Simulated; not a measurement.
**CHGeS (doublet): relaxing a cheap start**

Where does this start of CHGeS (doublet) end when it is relaxed?

Computed with an electronic-structure code, Gaussian basis. Level: UKS PBE0/def2-TZVP.

**1. The system as given**

4 atoms, charge 0, spin multiplicity 2.

Atoms are counted from 1 here; the program's logs count them from 0.

Bond lengths: C1–S2 1.597 Å, S2–Ge3 2.335 Å, Ge3–H4 1.630 Å. Angles: C1–S2–Ge3 103.2°, S2–Ge3–H4 86.0°.

As a file:

```xyz
4
CHGeS
C    -2.2598   -0.2731    0.0003
S    -1.1391    0.8649    0.0071
Ge    0.8542   -0.3518   -0.0033
H     1.6045    1.0953    0.0061
```

The start was built by rule and, where that kept it together, relaxed with GFN2-xTB. Sticks and bond lists go by distance. No spin-orbit coupling is included. 

**2. The run**

File in.yaml:

```yaml
crystal:
  periodic: [false, false, false]
  atoms:
    - {symbol: C, position_ang: [-2.259768, -0.273141, 0.000287]}
    - {symbol: S, position_ang: [-1.139058, 0.864910, 0.007135]}
    - {symbol: Ge, position_ang: [0.854185, -0.351827, -0.003281]}
    - {symbol: H, position_ang: [1.604529, 1.095299, 0.006081]}
basis:
  gaussian: {orbitals: def2-TZVP}
magnetization: {spin_polarized: true, initial_magnetization: 1}
hamiltonian: {xc: pbe0}
relax: {f_tol: 0.004, max_steps: 80}
```

The run is started by

```bash
> dft run in.yaml --threads 1 --pin off --events-out ev --progress --plain --max-ram 2176MiB
```

Log:

```text
Functional definition: PBE0
  name "PBE0"
  cite "Adamo & Barone, J. Chem. Phys. 110, 6158 (1999) doi:10.1063/1.478522"
  cite "Perdew, Burke & Ernzerhof, Phys. Rev. Lett. 77, 3865 (1996) doi:10.1103/PhysRevLett.77.3865"
  parent pbe
  parameter a = 0.25
  parameter kappa = 0.804
  parameter beta = 0.06672455060314922
  exchange = (1 - a)*pbe_x(kappa = kappa, mu = beta*pi^2/3) + a*exact_x
  correlation = pbe_c(beta = beta)
896 factors; their error is unknown
mean field evaluation 1: about -68385.7410 eV, gradient 2.9e1 eV
mean field evaluation 2: about -68341.0651 eV, gradient 7.1e1 eV
mean field evaluation 4: about -68390.3339 eV, gradient 5.5e0 eV
mean field evaluation 8: about -68390.5192 eV, gradient 9.9e-2 eV
mean field evaluation 16: about -68390.8157 eV, gradient 2.8e-4 eV
mean field evaluation 32: about -68390.8188 eV, gradient 1.8e-2 eV
mean field evaluation 64: about -68390.7803 eV, gradient 6.5e-1 eV
mean field -68390.81878477 eV, -2513.3162333785 hartree, gradient 9.3e-6 eV, S^2 0.770322; 10 other end points of the search recorded, 0 dependent functions left out
the calculation of the forces begins
reference -68390.81880801 eV, -2513.3162342323 hartree; 28, 27 occupied and 94, 95 virtual orbitals, 896 factors
WARN: the results are in doubt because the forces break the atoms' symmetry
relax step   1: F+E_penalty+E_count = -68390.81878477 eV  Δ(F+E_penalty+E_count) = +0.000e0 eV  max|allowed force component| = 8.247e-1 eV/Å  Δτ_max = 0.0000 Å  (283 SCF iters, accepted)
these checks for a lower state are left out or cut short: starts, cluster_reference, orbital_swaps, neighbouring_geometries, increment
896 factors; their error is unknown
mean field -68390.88995829 eV, -2513.3188489570 hartree, gradient 1.4e-5 eV, S^2 0.779418; 0 other end points of the search recorded, 0 dependent functions left out
the calculation of the forces begins
reference -68390.88998164 eV, -2513.3188498152 hartree; 28, 27 occupied and 94, 95 virtual orbitals, 896 factors
relax step   2: F+E_penalty+E_count = -68390.88995829 eV  Δ(F+E_penalty+E_count) = -7.117e-2 eV  max|allowed force component| = 8.101e-1 eV/Å  Δτ_max = 0.1950 Å  (68 SCF iters, accepted)
these checks for a lower state are left out or cut short: starts, cluster_reference, orbital_swaps, neighbouring_geometries, increment
896 factors; their error is unknown
mean field evaluation 96: about -68390.9604 eV, gradient 2.7e-5 eV
mean field -68390.96042069 eV, -2513.3214384023 hartree, gradient 2.6e-5 eV, S^2 0.775935; 0 other end points of the search recorded, 0 dependent functions left out
the calculation of the forces begins
reference -68390.96044397 eV, -2513.3214392579 hartree; 28, 27 occupied and 94, 95 virtual orbitals, 896 factors
relax step   3: F+E_penalty+E_count = -68390.96042069 eV  Δ(F+E_penalty+E_count) = -7.046e-2 eV  max|allowed force component| = 1.328e0 eV/Å  Δτ_max = 0.1669 Å  (53 SCF iters, accepted)
these checks for a lower state are left out or cut short: starts, cluster_reference, orbital_swaps, neighbouring_geometries, increment
896 factors; their error is unknown
mean field -68391.11553350 eV, -2513.3271386931 hartree, gradient 2.2e-5 eV, S^2 0.766827; 0 other end points of the search recorded, 0 dependent functions left out
the calculation of the forces begins
reference -68391.11555650 eV, -2513.3271395381 hartree; 28, 27 occupied and 94, 95 virtual orbitals, 896 factors
relax step   4: F+E_penalty+E_count = -68391.11553350 eV  Δ(F+E_penalty+E_count) = -1.551e-1 eV  max|allowed force component| = 1.444e0 eV/Å  Δτ_max = 0.1979 Å  (52 SCF iters, accepted)
these checks for a lower state are left out or cut short: starts, cluster_reference, orbital_swaps, neighbouring_geometries, increment
896 factors; their error is unknown
mean field -68391.35687035 eV, -2513.3360076586 hartree, gradient 1.5e-5 eV, S^2 0.765767; 0 other end points of the search recorded, 0 dependent functions left out
the calculation of the forces begins
reference -68391.35689293 eV, -2513.3360084886 hartree; 28, 27 occupied and 94, 95 virtual orbitals, 896 factors
relax step   5: F+E_penalty+E_count = -68391.35687035 eV  Δ(F+E_penalty+E_count) = -2.413e-1 eV  max|allowed force component| = 1.344e0 eV/Å  Δτ_max = 0.1948 Å  (51 SCF iters, accepted)
these checks for a lower state are left out or cut short: starts, cluster_reference, orbital_swaps, neighbouring_geometries, increment
896 factors; their error is unknown
mean field -68391.62428345 eV, -2513.3458349089 hartree, gradient 1.5e-5 eV, S^2 0.770204; 0 other end points of the search recorded, 0 dependent functions left out
the calculation of the forces begins
reference -68391.62430593 eV, -2513.3458357352 hartree; 28, 27 occupied and 94, 95 virtual orbitals, 896 factors
relax step   6: F+E_penalty+E_count = -68391.62428345 eV  Δ(F+E_penalty+E_count) = -2.674e-1 eV  max|allowed force component| = 1.108e0 eV/Å  Δτ_max = 0.1949 Å  (52 SCF iters, accepted)
these checks for a lower state are left out or cut short: starts, cluster_reference, orbital_swaps, neighbouring_geometries, increment
896 factors; their error is unknown
mean field evaluation 128: about -68391.8101 eV, gradient 5.7e-4 eV
mean field -68391.81006937 eV, -2513.3526624155 hartree, gradient 1.4e-5 eV, S^2 0.771571; 0 other end points of the search recorded, 0 dependent functions left out
the calculation of the forces begins
reference -68391.81009178 eV, -2513.3526632390 hartree; 28, 27 occupied and 94, 95 virtual orbitals, 896 factors
relax step   7: F+E_penalty+E_count = -68391.81006937 eV  Δ(F+E_penalty+E_count) = -1.858e-1 eV  max|allowed force component| = 1.250e0 eV/Å  Δτ_max = 0.2000 Å  (54 SCF iters, accepted)
these checks for a lower state are left out or cut short: starts, cluster_reference, orbital_swaps, neighbouring_geometries, increment
896 factors; their error is unknown
mean field -68391.94665380 eV, -2513.3576818008 hartree, gradient 2.6e-5 eV, S^2 0.764914; 0 other end points of the search recorded, 0 dependent functions left out
the calculation of the forces begins
reference -68391.94667608 eV, -2513.3576826196 hartree; 28, 27 occupied and 94, 95 virtual orbitals, 896 factors
relax step   8: F+E_penalty+E_count = -68391.94665380 eV  Δ(F+E_penalty+E_count) = -1.366e-1 eV  max|allowed force component| = 1.830e0 eV/Å  Δτ_max = 0.1956 Å  (56 SCF iters, accepted)
these checks for a lower state are left out or cut short: starts, cluster_reference, orbital_swaps, neighbouring_geometries, increment
896 factors; their error is unknown
mean field -68392.04478430 eV, -2513.3612880300 hartree, gradient 1.3e-5 eV, S^2 0.763129; 0 other end points of the search recorded, 0 dependent functions left out
the calculation of the forces begins
reference -68392.04480644 eV, -2513.3612888437 hartree; 28, 27 occupied and 94, 95 virtual orbitals, 896 factors
relax step   9: F+E_penalty+E_count = -68392.04478430 eV  Δ(F+E_penalty+E_count) = -9.813e-2 eV  max|allowed force component| = 1.521e0 eV/Å  Δτ_max = 0.1957 Å  (47 SCF iters, accepted)
these checks for a lower state are left out or cut short: starts, cluster_reference, orbital_swaps, neighbouring_geometries, increment
896 factors; their error is unknown
mean field -68392.13765152 eV, -2513.3647008376 hartree, gradient 1.5e-5 eV, S^2 0.761442; 0 other end points of the search recorded, 0 dependent functions left out
the calculation of the forces begins
reference -68392.13767415 eV, -2513.3647016690 hartree; 28, 27 occupied and 94, 95 virtual orbitals, 896 factors
relax step  10: F+E_penalty+E_count = -68392.13765152 eV  Δ(F+E_penalty+E_count) = -9.287e-2 eV  max|allowed force component| = 5.908e-1 eV/Å  Δτ_max = 0.1652 Å  (56 SCF iters, accepted)
these checks for a lower state are left out or cut short: starts, cluster_reference, orbital_swaps, neighbouring_geometries, increment
896 factors; their error is unknown
mean field evaluation 160: about -68391.6689 eV, gradient 7.5e0 eV
mean field -68392.23347266 eV, -2513.3682221992 hartree, gradient 1.3e-5 eV, S^2 0.763893; 0 other end points of the search recorded, 0 dependent functions left out
the calculation of the forces begins
reference -68392.23349530 eV, -2513.3682230314 hartree; 28, 27 occupied and 94, 95 virtual orbitals, 896 factors
relax step  11: F+E_penalty+E_count = -68392.23347266 eV  Δ(F+E_penalty+E_count) = -9.582e-2 eV  max|allowed force component| = 6.952e-1 eV/Å  Δτ_max = 0.0971 Å  (52 SCF iters, accepted)
these checks for a lower state are left out or cut short: starts, cluster_reference, orbital_swaps, neighbouring_geometries, increment
896 factors; their error is unknown
mean field -68392.57848600 eV, -2513.3809012059 hartree, gradient 2.1e-5 eV, S^2 0.764124; 0 other end points of the search recorded, 0 dependent functions left out
the calculation of the forces begins
reference -68392.57850849 eV, -2513.3809020322 hartree; 28, 27 occupied and 94, 95 virtual orbitals, 896 factors
relax step  12: F+E_penalty+E_count = -68392.57848600 eV  Δ(F+E_penalty+E_count) = -3.450e-1 eV  max|allowed force component| = 1.281e0 eV/Å  Δτ_max = 0.1918 Å  (51 SCF iters, accepted)
these checks for a lower state are left out or cut short: starts, cluster_reference, orbital_swaps, neighbouring_geometries, increment
896 factors; their error is unknown
mean field -68392.77766165 eV, -2513.3882207759 hartree, gradient 2.2e-5 eV, S^2 0.758078; 0 other end points of the search recorded, 0 dependent functions left out
the calculation of the forces begins
reference -68392.77768383 eV, -2513.3882215909 hartree; 28, 27 occupied and 94, 95 virtual orbitals, 896 factors
relax step  13: F+E_penalty+E_count = -68392.77766165 eV  Δ(F+E_penalty+E_count) = -1.992e-1 eV  max|allowed force component| = 1.950e0 eV/Å  Δτ_max = 0.1903 Å  (45 SCF iters, accepted)
these checks for a lower state are left out or cut short: starts, cluster_reference, orbital_swaps, neighbouring_geometries, increment
896 factors; their error is unknown
mean field evaluation 192: about -68392.6443 eV, gradient 2.6e-5 eV
mean field -68392.64433468 eV, -2513.3833211002 hartree, gradient 2.6e-5 eV, S^2 0.754640; 0 other end points of the search recorded, 0 dependent functions left out
the calculation of the forces begins
reference -68392.64435731 eV, -2513.3833219319 hartree; 28, 27 occupied and 94, 95 virtual orbitals, 896 factors
relax step  14: F+E_penalty+E_count = -68392.64433468 eV  Δ(F+E_penalty+E_count) = +1.333e-1 eV  max|allowed force component| = 2.045e0 eV/Å  Δτ_max = 0.1947 Å  (49 SCF iters, rejected (line search))
these checks for a lower state are left out or cut short: starts, cluster_reference, orbital_swaps, neighbouring_geometries, increment
896 factors; their error is unknown
mean field -68392.95565900 eV, -2513.3947620579 hartree, gradient 2.2e-5 eV, S^2 0.756221; 0 other end points of the search recorded, 0 dependent functions left out
the calculation of the forces begins
reference -68392.95568130 eV, -2513.3947628773 hartree; 28, 27 occupied and 94, 95 virtual orbitals, 896 factors
relax step  15: F+E_penalty+E_count = -68392.95565900 eV  Δ(F+E_penalty+E_count) = -1.780e-1 eV  max|allowed force component| = 6.372e-1 eV/Å  Δτ_max = 0.0889 Å  (47 SCF iters, accepted)
these checks for a lower state are left out or cut short: starts, cluster_reference, orbital_swaps, neighbouring_geometries, increment
896 factors; their error is unknown
mean field -68393.01407363 eV, -2513.3969087561 hartree, gradient 1.5e-5 eV, S^2 0.755137; 0 other end points of the search recorded, 0 dependent functions left out
the calculation of the forces begins
reference -68393.01409595 eV, -2513.3969095761 hartree; 28, 27 occupied and 94, 95 virtual orbitals, 896 factors
relax step  16: F+E_penalty+E_count = -68393.01407363 eV  Δ(F+E_penalty+E_count) = -5.841e-2 eV  max|allowed force component| = 2.499e-1 eV/Å  Δτ_max = 0.0944 Å  (46 SCF iters, accepted)
these checks for a lower state are left out or cut short: starts, cluster_reference, orbital_swaps, neighbouring_geometries, increment
896 factors; their error is unknown
mean field -68393.03102725 eV, -2513.3975317900 hartree, gradient 1.4e-5 eV, S^2 0.754935; 0 other end points of the search recorded, 0 dependent functions left out
the calculation of the forces begins
reference -68393.03104942 eV, -2513.3975326048 hartree; 28, 27 occupied and 94, 95 virtual orbitals, 896 factors
relax step  17: F+E_penalty+E_count = -68393.03102725 eV  Δ(F+E_penalty+E_count) = -1.695e-2 eV  max|allowed force component| = 9.940e-2 eV/Å  Δτ_max = 0.0710 Å  (44 SCF iters, accepted)
these checks for a lower state are left out or cut short: starts, cluster_reference, orbital_swaps, neighbouring_geometries, increment
896 factors; their error is unknown
mean field -68393.03016976 eV, -2513.3975002777 hartree, gradient 2.3e-5 eV, S^2 0.754880; 0 other end points of the search recorded, 0 dependent functions left out
the calculation of the forces begins
reference -68393.03019218 eV, -2513.3975011016 hartree; 28, 27 occupied and 94, 95 virtual orbitals, 896 factors
relax step  18: F+E_penalty+E_count = -68393.03016976 eV  Δ(F+E_penalty+E_count) = +8.575e-4 eV  max|allowed force component| = 1.791e-1 eV/Å  Δτ_max = 0.1348 Å  (41 SCF iters, rejected (line search))
these checks for a lower state are left out or cut short: starts, cluster_reference, orbital_swaps, neighbouring_geometries, increment
896 factors; their error is unknown
mean field evaluation 224: about -68392.7258 eV, gradient 2.0e0 eV
mean field -68393.03573824 eV, -2513.3977049158 hartree, gradient 2.0e-5 eV, S^2 0.754910; 0 other end points of the search recorded, 0 dependent functions left out
the calculation of the forces begins
reference -68393.03576044 eV, -2513.3977057316 hartree; 28, 27 occupied and 94, 95 virtual orbitals, 896 factors
relax step  19: F+E_penalty+E_count = -68393.03573824 eV  Δ(F+E_penalty+E_count) = -4.711e-3 eV  max|allowed force component| = 1.131e-1 eV/Å  Δτ_max = 0.0426 Å  (38 SCF iters, accepted)
these checks for a lower state are left out or cut short: starts, cluster_reference, orbital_swaps, neighbouring_geometries, increment
896 factors; their error is unknown
mean field -68393.03787294 eV, -2513.3977833643 hartree, gradient 1.4e-5 eV, S^2 0.754884; 0 other end points of the search recorded, 0 dependent functions left out
the calculation of the forces begins
reference -68393.03789519 eV, -2513.3977841823 hartree; 28, 27 occupied and 94, 95 virtual orbitals, 896 factors
relax step  20: F+E_penalty+E_count = -68393.03787294 eV  Δ(F+E_penalty+E_count) = -2.135e-3 eV  max|allowed force component| = 5.115e-2 eV/Å  Δτ_max = 0.0412 Å  (39 SCF iters, accepted)
these checks for a lower state are left out or cut short: starts, cluster_reference, orbital_swaps, neighbouring_geometries, increment
896 factors; their error is unknown
mean field -68393.03798674 eV, -2513.3977875466 hartree, gradient 9.9e-6 eV, S^2 0.754885; 0 other end points of the search recorded, 0 dependent functions left out
the calculation of the forces begins
reference -68393.03800901 eV, -2513.3977883650 hartree; 28, 27 occupied and 94, 95 virtual orbitals, 896 factors
relax step  21: F+E_penalty+E_count = -68393.03798674 eV  Δ(F+E_penalty+E_count) = -1.138e-4 eV  max|allowed force component| = 1.337e-2 eV/Å  Δτ_max = 0.0095 Å  (39 SCF iters, accepted)
these checks for a lower state are left out or cut short: starts, cluster_reference, orbital_swaps, neighbouring_geometries, increment
896 factors; their error is unknown
mean field -68393.03799285 eV, -2513.3977877709 hartree, gradient 7.3e-5 eV, S^2 0.754893; 0 other end points of the search recorded, 0 dependent functions left out
the calculation of the forces begins
reference -68393.03801511 eV, -2513.3977885891 hartree; 28, 27 occupied and 94, 95 virtual orbitals, 896 factors
relax step  22: F+E_penalty+E_count = -68393.03799285 eV  Δ(F+E_penalty+E_count) = -6.102e-6 eV  max|allowed force component| = 6.736e-3 eV/Å  Δτ_max = 0.0010 Å  (31 SCF iters, accepted)
these checks for a lower state are left out or cut short: starts, cluster_reference, orbital_swaps, neighbouring_geometries, increment
896 factors; their error is unknown
mean field -68393.03799305 eV, -2513.3977877782 hartree, gradient 1.6e-5 eV, S^2 0.754890; 0 other end points of the search recorded, 0 dependent functions left out
the calculation of the forces begins
reference -68393.03801531 eV, -2513.3977885965 hartree; 28, 27 occupied and 94, 95 virtual orbitals, 896 factors
relax step  23: F+E_penalty+E_count = -68393.03799305 eV  Δ(F+E_penalty+E_count) = -1.998e-7 eV  max|allowed force component| = 4.605e-3 eV/Å  Δτ_max = 0.0013 Å  (32 SCF iters, accepted)
these checks for a lower state are left out or cut short: starts, cluster_reference, orbital_swaps, neighbouring_geometries, increment
896 factors; their error is unknown
mean field evaluation 256: about -68393.0380 eV, gradient 7.9e-2 eV
mean field -68393.03799563 eV, -2513.3977878732 hartree, gradient 4.8e-5 eV, S^2 0.754890; 0 other end points of the search recorded, 0 dependent functions left out
the calculation of the forces begins
reference -68393.03801789 eV, -2513.3977886914 hartree; 28, 27 occupied and 94, 95 virtual orbitals, 896 factors
relax step  24: F+E_penalty+E_count = -68393.03799563 eV  Δ(F+E_penalty+E_count) = -2.583e-6 eV  max|allowed force component| = 5.785e-4 eV/Å  Δτ_max = 0.0008 Å  (30 SCF iters, accepted)
896 factors; their error is unknown
mean field -68393.03799563 eV, -2513.3977878732 hartree, gradient 4.8e-5 eV, S^2 0.754890; 1 other end points of the search recorded, 0 dependent functions left out
the calculation of the forces begins
reference -68393.03801789 eV, -2513.3977886914 hartree; 28, 27 occupied and 94, 95 virtual orbitals, 896 factors
Total energy: -68393.03801789 eV, -2513.3977886914 hartree
Atom 0 at    -0.854083     0.347142    -0.175979 Å, force     0.000579    -0.000147     0.000120 eV/Å
Atom 1 at    -2.245262     0.967341    -0.413017 Å, force    -0.000250     0.000047    -0.000055 eV/Å
Atom 2 at     0.736951    -0.647668     0.015680 Å, force    -0.000241     0.000131    -0.000031 eV/Å
Atom 3 at     1.422282     0.668426     0.583538 Å, force    -0.000087    -0.000032    -0.000034 eV/Å
Dipole moment:    -0.098900     0.046544    -0.016169 e Å
```

Wall time 2.2 min (1 thread of Intel Xeon 6975P-C, shared host); peak memory 0.46 GiB.

The steps of the relaxation: (the energy doesn't fall at every step)

```
step  energy from step 1 (eV)  largest force component (eV/Å)
   1                   0.0000                          0.8247
   2                  -0.0712                          0.8101
   3                  -0.1416                          1.3281
   4                  -0.2967                          1.4444
   5                  -0.5381                          1.3442
   6                  -0.8055                          1.1080
   7                  -0.9913                          1.2501
   8                  -1.1279                          1.8304
   9                  -1.2260                          1.5209
  10                  -1.3189                          0.5908
  11                  -1.4147                          0.6952
  12                  -1.7597                          1.2811
  13                  -1.9589                          1.9503
  14                  -1.8256                          2.0445
  15                  -2.1369                          0.6372
  16                  -2.1953                          0.2499
  17                  -2.2122                          0.0994
  18                  -2.2114                          0.1791
  19                  -2.2170                          0.1131
  20                  -2.2191                          0.0511
  21                  -2.2192                          0.0134
  22                  -2.2192                          0.0067
  23                  -2.2192                          0.0046
  24                  -2.2192                          0.0006
```

Distances of close pairs at the start and the end, largest changes first:

```
  bond  before (Å)  after (Å)  change (Å)
C1–Ge3       3.115      1.886      -1.229
S2–Ge3       2.335      3.418      +1.083
 C1–S2       1.597      1.541      -0.056
Ge3–H4       1.630      1.589      -0.041
```

Mulliken charges at the end point, from the report:

```
atom  value (e)
  C1      -0.03
  S2       0.00
 Ge3       0.02
  H4       0.01
```

At the end: Bond lengths: C1–S2 1.541 Å, C1–Ge3 1.886 Å, Ge3–H4 1.589 Å. Angles: S2–C1–Ge3 171.5°, C1–Ge3–H4 87.9°.

**3. Results**

| quantity | value |
| --- | --- |
| steps | 24 |
| energy gained | 2.219 eV |
| shift from the start (rms) | 0.973 Å |
| total energy | -68393.0380 eV |
| dipole moment | 0.53 D |
| ⟨S²⟩ | 0.755 |

In words: By distance, C1–Ge3 formed and S2–Ge3 opened. C1–Ge3 went from 3.115 to 1.886 Å. No vibrations were run, so this is a stationary point, not a proven minimum, and this spin need not be the ground state's.
